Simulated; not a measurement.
# InGaN₂: a line through an energy map, part 2 of 2

How does the energy of InGaN2 (P3m1, No. 156; 8 atoms in the cell) vary with opening across the cut, at slide along a1 + 0 a2 (3.354 Å) = 0.500?

DFT PBEsol, scalar-relativistic, plane waves, PAW.

## 6. The run at (0.500, 0.40 Å)

Contents of input.yaml:

```yaml
crystal:
  lattice:
    - [-3.3538133462, 0.0, 0.0]
    - [-1.6769066731, -2.9044875574, 0.0]
    - [-1.6769066731, 0.0, 11.4011161654]
  atoms:
    - { symbol: In, position: [-0.0475706388, 0.0, 0.0951412777] }
    - { symbol: In, position: [-0.2887995678, 0.0, 0.5775991356] }
    - { symbol: Ga, position: [0.2575419827, 0.6666666667, 0.8182493679] }
    - { symbol: Ga, position: [0.4987709117, 0.6666666667, 0.33579151] }
    - { symbol: "N", position: [0.3419371049, 0.6666666667, 0.6494591235] }
    - { symbol: "N", position: [0.5831660338, 0.6666666667, 0.1670012656] }
    - { symbol: "N", position: [-0.434851134, 0.0, 0.869702268] }
    - { symbol: "N", position: [-0.193622205, 0.0, 0.3872444101] }
basis:
  ecutwfc: 520.0
kpoints:
  mp_grid: { grid: [11, 11, 3] }
hamiltonian:
  xc: pbesol
  pseudopotentials: { kind: paw, paw: { folder: soft_1 } }
scf:
  occupations: { method: gaussian, width: 0.03 }
output:
  forces: true
  stress: true
  eigenvalues: true
```

The run is started by

```console
$ dft run input.yaml --threads 2 --pin off --max-ram 4096MiB --backend cpu --events-out ev --progress --plain --runs-dir out
```

Output (excerpt; [...] marks lines left out):

```text
Warning: <dir> the record states the generating functional pbe (its physics header spells it `PBE`), which answers neither for hamiltonian.xc's functional nor for the pbesol family's — results may be inconsistent (PPs are generated against a specific XC)
[...]
Warning: crystal.symmetry: narrowed to the stabiliser of the k-point mesh — unitary ops 2 → 1; excluded 1 operation that carries a point of the 11×11×3 mesh (shift [0, 0, 0]) off the mesh (the run samples exactly the mesh kpoints.mp_grid names, as under crystal.symmetry.detect: false, and [...]
Warning: RAYON_NUM_THREADS=2 ignored (pool sized by the plan → 2); use --threads N
[...]
Pseudopotentials: kind: paw
Pseudopotential: In, paw, valence charge 13, recommended cutoff 420 eV (normal), <dir>
Pseudopotential: Ga, paw, valence charge 13, recommended cutoff 420 eV (normal), <dir>
Pseudopotential: N, paw, valence charge 5, recommended cutoff 420 eV (normal), <dir>
Functional definition: PBEsol
[...]
Crystal: 8 atoms, lattice volume = 111.060 Å³
Basis set: ecut = 520 eV, 3023 PW (Γ), exchange–correlation on 50×50×180 points (8 copies of the dense FFT grid, shifted against one another)
[...]
Symmetry: 1 space group operations
k-points: 182 of 363 (time reversal used)
[...]
SCF iter   1: F=—  HF=-20053.751276 eV  |F-HF|=—  |Δ(HF+E_count)|=         —  Δρ=7.95e-2  dr2=7.73e0  ethr=3.10e-3  ⟨swp⟩=6.1  Hψ=30106  notcnv=0
[...]
SCF iter  10: F=-20051.798415 eV  HF=-20051.798415 eV  |F-HF|=7.48e-9  |Δ(HF+E_count)|=   7.50e-9  Δρ=2.93e-6  dr2=9.31e-9  ethr=1.39e-10  ⟨swp⟩=10.2  Hψ=33105  notcnv=0
[...]
SCF converged after 10 iterations
Free energy (F): -20051.798415 eV
[...]
E sigma→0 (E₀):  -20051.798346 eV
Entropy (-TS):   -0.000137 eV (-0.017 meV/atom)
Fermi energy:    9.435877 eV
[...]
--- Forces (eV/Å), atoms counted from 1 ---
  atom   1  In     0.00003162    -0.10439842    -1.03282853
  atom   2  In    -0.00000568     0.00598871     0.41621741
  atom   3  Ga    -0.00008551     0.18712989     0.90183369
  atom   4  Ga    -0.00007894     0.03345788     0.47259116
  atom   5  N      0.00011142    -0.02747970    -0.50398753
  atom   6  N      0.00012362     0.10317980    -0.42160342
  atom   7  N     -0.00014436    -0.21359753     0.54820998
  atom   8  N      0.00004780     0.01571551    -0.38043074
[...]
--- Stress (GPa, compression-positive) ---
       -3.467038       0.000579      -0.001701
        0.000579      -0.591775       0.508085
       -0.001701       0.508085      -3.562754
  P = ⅓ Tr σ = -2.5405 GPa (-25.405 kbar)
--- Band table (eV; the first three rows and the last of 182) ---
[...]
```

Wall time 2 min (2 threads of Arm Neoverse N1, shared host); peak memory 1 GiB.

Energy on the map's scale: 1953 mJ/m².

## 7. The run at (0.500, 1.00 Å)

Contents of input.yaml:

```yaml
crystal:
  lattice:
    - [-3.3538133462, 0.0, 0.0]
    - [-1.6769066731, -2.9044875574, 0.0]
    - [-1.6769066731, 0.0, 12.0011161654]
  atoms:
    - { symbol: In, position: [-0.0451923281, 0.0, 0.0903846562] }
    - { symbol: In, position: [-0.2743609324, 0.0, 0.5487218648] }
    - { symbol: Ga, position: [0.2779963144, 0.6666666667, 0.7773407046] }
    - { symbol: Ga, position: [0.5071649187, 0.6666666667, 0.319003496] }
    - { symbol: "N", position: [0.3581720729, 0.6666666667, 0.6169891875] }
    - { symbol: "N", position: [0.5873406772, 0.6666666667, 0.158651979] }
    - { symbol: "N", position: [-0.4131105995, 0.0, 0.8262211989] }
    - { symbol: "N", position: [-0.1839419952, 0.0, 0.3678839904] }
basis:
  ecutwfc: 520.0
kpoints:
  mp_grid: { grid: [11, 11, 3] }
hamiltonian:
  xc: pbesol
  pseudopotentials: { kind: paw, paw: { folder: soft_1 } }
scf:
  occupations: { method: gaussian, width: 0.03 }
output:
  forces: true
  stress: true
  eigenvalues: true
```

The run is started by

```console
$ dft run input.yaml --threads 2 --pin off --max-ram 4096MiB --backend cpu --events-out ev --progress --plain --runs-dir out
```

Output (excerpt; [...] marks lines left out):

```text
Warning: <dir> the record states the generating functional pbe (its physics header spells it `PBE`), which answers neither for hamiltonian.xc's functional nor for the pbesol family's — results may be inconsistent (PPs are generated against a specific XC)
[...]
Warning: crystal.symmetry: narrowed to the stabiliser of the k-point mesh — unitary ops 2 → 1; excluded 1 operation that carries a point of the 11×11×3 mesh (shift [0, 0, 0]) off the mesh (the run samples exactly the mesh kpoints.mp_grid names, as under crystal.symmetry.detect: false, and [...]
Warning: RAYON_NUM_THREADS=2 ignored (pool sized by the plan → 2); use --threads N
[...]
[... 5 set-up lines as earlier in the session ...]
[...]
Crystal: 8 atoms, lattice volume = 116.904 Å³
Basis set: ecut = 520 eV, 3161 PW (Γ), exchange–correlation on 50×50×192 points (8 copies of the dense FFT grid, shifted against one another)
[...]
[... 1 set-up line as earlier in the session ...]
k-points: 182 of 363 (time reversal used)
[...]
SCF iter   1: F=—  HF=-20053.068246 eV  |F-HF|=—  |Δ(HF+E_count)|=         —  Δρ=7.76e-2  dr2=8.43e0  ethr=3.10e-3  ⟨swp⟩=6.0  Hψ=30216  notcnv=0
[...]
SCF iter  16: F=-20051.079399 eV  HF=-20051.079399 eV  |F-HF|=1.76e-8  |Δ(HF+E_count)|=   1.64e-8  Δρ=1.91e-6  dr2=2.37e-8  ethr=1.39e-10  ⟨swp⟩=4.0  Hψ=23947  notcnv=0
[...]
SCF converged after 16 iterations
Free energy (F): -20051.079399 eV
[...]
E sigma→0 (E₀):  -20051.079242 eV
Entropy (-TS):   -0.000313 eV (-0.039 meV/atom)
Fermi energy:    8.968739 eV
[...]
--- Forces (eV/Å), atoms counted from 1 ---
  atom   1  In     0.00000274    -0.04534722    -0.84602998
  atom   2  In     0.00011191     0.00102986     0.60161845
  atom   3  Ga     0.00027584     0.05409371     1.66200191
  atom   4  Ga     0.00020806     0.01678183     0.70537913
  atom   5  N     -0.00065864    -0.00800912    -0.75124068
  atom   6  N     -0.00012318     0.03965478    -0.61735214
  atom   7  N      0.00037250    -0.06680177    -0.17183096
  atom   8  N     -0.00018917     0.00859670    -0.58258011
[...]
--- Stress (GPa, compression-positive) ---
       -2.328947      -0.000935       0.005064
       -0.000935      -0.906545       0.258584
        0.005064       0.258584      -3.524921
  P = ⅓ Tr σ = -2.2535 GPa (-22.535 kbar)
--- Band table (eV; the first three rows and the last of 182) ---
[...]
```

Wall time 2.9 min (2 threads of Arm Neoverse N1, shared host); peak memory 1 GiB.

Energy on the map's scale: 3136 mJ/m².

## 8. A further run, with the input changed

input.yaml, as its differences from that of step 7:

```diff
@@ -6,3 +6,3 @@
   atoms:
-    - { symbol: In, position: [-0.0451923281, 0.0, 0.0903846562] }
+    - { symbol: INx, position: [-0.0451923281, 0.0, 0.0903846562] }
     - { symbol: In, position: [-0.2743609324, 0.0, 0.5487218648] }
@@ -23,5 +23,6 @@
   occupations: { method: gaussian, width: 0.03 }
+  max_iter: 60
 output:
   forces: true
+  eigenvalues: true
   stress: true
-  eigenvalues: true
```

The run is started by

```console
$ dft run input.yaml --threads 2 --pin off --max-ram 4096MiB --backend cpu --events-out ev --progress --plain --runs-dir out
```

Output:

```text
Error: YAML parse error: error: line 7 column 17: `INx` is not an element symbol (H … Og, case-exact)
 --> <input>:7:17
  |
5 |     - [-1.6769066731, 0.0, 12.0011161654]
6 |   atoms:
7 |     - { symbol: INx, position: [-0.0451923281, 0.0, 0.0903846562] }
  |                 ^ `INx` is not an element symbol (H … Og, case-exact)
8 |     - { symbol: In, position: [-0.2743609324, 0.0, 0.5487218648] }
9 |     - { symbol: Ga, position: [0.2779963144, 0.6666666667, 0.7773407046] }
  |
```

Wall time 0.04 s (2 threads of Arm Neoverse N1, shared host); peak memory 0.02 GiB.

## 9. What went wrong

The run ended at the input check. The line that matters: «line 7 column 17: `INx` is not an element symbol (H … Og, case-exact)»

One of the atoms is labelled with something that isn't a chemical symbol in the accepted spelling.

Fix: mend the symbol.

## 10. Grid point (0.500, 2.20 Å)

Contents of input.yaml:

```yaml
crystal:
  lattice:
    - [-3.3538133462, 0.0, 0.0]
    - [-1.6769066731, -2.9044875574, 0.0]
    - [-1.6769066731, 0.0, 13.2011161654]
  atoms:
    - { symbol: In, position: [-0.041084282, 0.0, 0.082168564] }
    - { symbol: In, position: [-0.2494211383, 0.0, 0.4988422766] }
    - { symbol: Ga, position: [0.3133269953, 0.6666666667, 0.7066793428] }
    - { symbol: Ga, position: [0.5216638516, 0.6666666667, 0.2900056302] }
    - { symbol: "N", position: [0.3862146648, 0.6666666667, 0.5609040038] }
    - { symbol: "N", position: [0.594551521, 0.6666666667, 0.1442302913] }
    - { symbol: "N", position: [-0.3755582658, 0.0, 0.7511165315] }
    - { symbol: "N", position: [-0.1672214095, 0.0, 0.334442819] }
basis:
  ecutwfc: 520.0
kpoints:
  mp_grid: { grid: [11, 11, 3] }
hamiltonian:
  xc: pbesol
  pseudopotentials: { kind: paw, paw: { folder: soft_1 } }
scf:
  occupations: { method: gaussian, width: 0.03 }
output:
  forces: true
  stress: true
  eigenvalues: true
```

The run is started by

```console
$ dft run input.yaml --threads 2 --pin off --max-ram 4096MiB --backend cpu --events-out ev --progress --plain --runs-dir out
```

Output (excerpt; [...] marks lines left out):

```text
Warning: <dir> the record states the generating functional pbe (its physics header spells it `PBE`), which answers neither for hamiltonian.xc's functional nor for the pbesol family's — results may be inconsistent (PPs are generated against a specific XC)
[...]
Warning: crystal.symmetry: narrowed to the stabiliser of the k-point mesh — unitary ops 2 → 1; excluded 1 operation that carries a point of the 11×11×3 mesh (shift [0, 0, 0]) off the mesh (the run samples exactly the mesh kpoints.mp_grid names, as under crystal.symmetry.detect: false, and [...]
Warning: RAYON_NUM_THREADS=2 ignored (pool sized by the plan → 2); use --threads N
[...]
[... 5 set-up lines as earlier in the session ...]
[...]
Crystal: 8 atoms, lattice volume = 128.594 Å³
Basis set: ecut = 520 eV, 3441 PW (Γ), exchange–correlation on 50×50×200 points (8 copies of the dense FFT grid, shifted against one another)
[...]
[... 1 set-up line as earlier in the session ...]
k-points: 182 of 363 (time reversal used)
[...]
SCF iter   1: F=—  HF=-20052.248349 eV  |F-HF|=—  |Δ(HF+E_count)|=         —  Δρ=7.42e-2  dr2=8.11e0  ethr=3.10e-3  ⟨swp⟩=6.5  Hψ=31213  notcnv=0
[...]
SCF iter  13: F=-20050.275301 eV  HF=-20050.275301 eV  |F-HF|=4.00e-8  |Δ(HF+E_count)|=   4.84e-9  Δρ=4.67e-6  dr2=4.74e-8  ethr=1.39e-10  ⟨swp⟩=13.8  Hψ=37067  notcnv=0
[...]
SCF converged after 13 iterations
Free energy (F): -20050.275301 eV
[...]
E sigma→0 (E₀):  -20050.274547 eV
Entropy (-TS):   -0.001507 eV (-0.188 meV/atom)
Fermi energy:    7.619719 eV
[...]
--- Forces (eV/Å), atoms counted from 1 ---
  atom   1  In     0.00019098    -0.00767467    -0.30260104
  atom   2  In     0.00007440     0.00108489     0.60674481
  atom   3  Ga    -0.00033068     0.00173030     1.94536265
  atom   4  Ga    -0.00033907     0.00239393     0.74300276
  atom   5  N      0.00050250    -0.00147353    -0.80437152
  atom   6  N     -0.00053029     0.00518937    -0.48435144
  atom   7  N     -0.00025479    -0.00355282    -1.13168448
  atom   8  N      0.00069062     0.00230310    -0.57198726
[...]
--- Stress (GPa, compression-positive) ---
       -1.504866       0.001694       0.001731
        0.001694      -1.307177       0.030375
        0.001731       0.030375      -0.520961
  P = ⅓ Tr σ = -1.1110 GPa (-11.110 kbar)
--- Band table (eV; the first three rows and the last of 182) ---
[...]
```

It took 2.8 min on 2 threads of Arm Neoverse N1, shared host; peak memory 1.1 GiB.

On the map this point reads 4459 mJ/m².

## 11. Results

This closing draws on all 2 parts.

| opening across the cut (Å) | step | energy (mJ/m²) | slope (mJ/m² per Å) | pressure (GPa) | band gap on the k-mesh (eV) | largest force on an atom (eV/Å) |
| --- | --- | --- | --- | --- | --- | --- |
| −0.25 | 3 | 1511 | −1915 | 0.68 | 0.109 | 1.49 |
| 0.00 | 5 | 1378 | 562 | −1.43 | 0.109 | 0.74 |
| 0.40 | 6 | 1953 | 1952 | −2.54 | 0.000 | 1.04 |
| 1.00 | 7 | 3136 | 1755 | −2.25 | 0.000 | 1.66 |
| 2.20 | 10 | 4459 | 555 | −1.11 | 0.000 | 1.95 |

Energies count from the perfect crystal. Slopes come from the forces (and the stress, where the cell changes), not from differences of energies.

```tsv
run	outcome
step 4, run with occupations.method methfessel_paxton, occupations.width 0.2, ecutwfc left out (against step 3)	+1.7 meV/atom
step 8, run with an altered structure (against step 7)	refused
```

In words: The lowest point computed on the line is at 0.00 Å, 1378 mJ/m² from the zero. Energies and slopes round the minimum, fitted together, put the minimum at −0.074 Å, with a curvature of about 8400 mJ/m² per Å². The highest point computed, at 2.20 Å, lies 3080 mJ/m² above the lowest. The gap on the mesh reads zero on part of the line; semilocal functionals close small gaps early. This is one cut through a surface in two coordinates; the map's lowest point lies off it. The gap on the mesh closes on part of the grid. The final runs have no spin polarisation, so a magnetic state may lie lower.

Spin-orbit coupling is left out, though the cell holds In; it can move the gap.
